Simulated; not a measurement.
RbCaBr3, space group Pm-3m, cell relaxations under several functionals

Computed with the program's Python interface.

`lattice_rbcabr3.py`:
```python
"""How the lattice of RbCaBr3 depends on the functional."""

import warnings

import dft as az
from ase import Atoms
import numpy as np

def edges_and_angles(cell):
    cell = np.asarray(cell)
    a, b, c = np.linalg.norm(cell, axis=1)
    cosines = cell[1] @ cell[2] / (b * c), cell[0] @ cell[2] / (a * c), cell[0] @ cell[1] / (a * b)
    return (a, b, c, *np.degrees(np.arccos(cosines)))

warnings.simplefilter("ignore", az.DeckWarning)

atoms = Atoms(
    ["Rb", "Ca", "Br", "Br", "Br"],
    scaled_positions=[
        (0.5, 0.5, 0.5),
        (0.0, 0.0, 0.0),
        (0.5, 0.0, 0.0),
        (0.0, 0.5, 0.0),
        (0.0, 0.0, 0.5),
    ],
    cell=[
        (5.73669, 0.0, 0.0),
        (0.0, 5.73669, 0.0),
        (0.0, 0.0, 5.73669),
    ],
    pbc=True,
)
crystal = az.Crystal.from_ase(atoms)

setup = crystal.calculation().basis(550).kpoints(4, 4, 4).occupations("fixed").relax(cell=True, max_steps=60)

levels = [("lda", "none"), ("blyp", "d3bj"), ("pbesol", "d3bj")]
print("level            a       b       c    alpha   beta  gamma  V/atom  steps")
for name, dispersion in levels:
    seen = []
    run = setup.functional(name, dispersion=dispersion).session().plan()
    res = run.execute(on_event=lambda e: seen.append(e) if e["event"] == "relax_step" else None)
    cell = res.lattice.cell_ang
    label = name if dispersion == "none" else f"{name}+{dispersion}"
    print("{:13s} {:7.4f} {:7.4f} {:7.4f} {:6.2f} {:6.2f} {:6.2f}".format(label, *edges_and_angles(cell)), f"{abs(np.linalg.det(cell)) / len(res.lattice.sites):7.3f} {len(seen):5d}")
```

```console
$ python lattice_rbcabr3.py
level            a       b       c    alpha   beta  gamma  V/atom  steps
lda            5.5085  5.5085  5.5085  90.00  90.00  90.00  33.429     5
blyp+d3bj      5.6264  5.6264  5.6264  90.00  90.00  90.00  35.622     5
pbesol+d3bj    5.5362  5.5362  5.5362  90.00  90.00  90.00  33.936     5
```

From smallest to largest: LDA (33.43 Å³ an atom, -11.5 % against the start), PBEsol+D3BJ (33.94 Å³ an atom, -10.1 % against the start) and BLYP+D3BJ (35.62 Å³ an atom, -5.7 % against the start). The spread is 6.6 % in volume.

Reading the output:
- Forces vanish by symmetry, so the ions can't move, and the end may be a saddle.
- The structure comes from a database of computed cells and needn't be a stable or known phase.
- It ran for 37 s on 1 thread of Intel(R) Xeon(R) Processor @ 2.30GHz, on a shared host, peak memory 0.67 GiB.
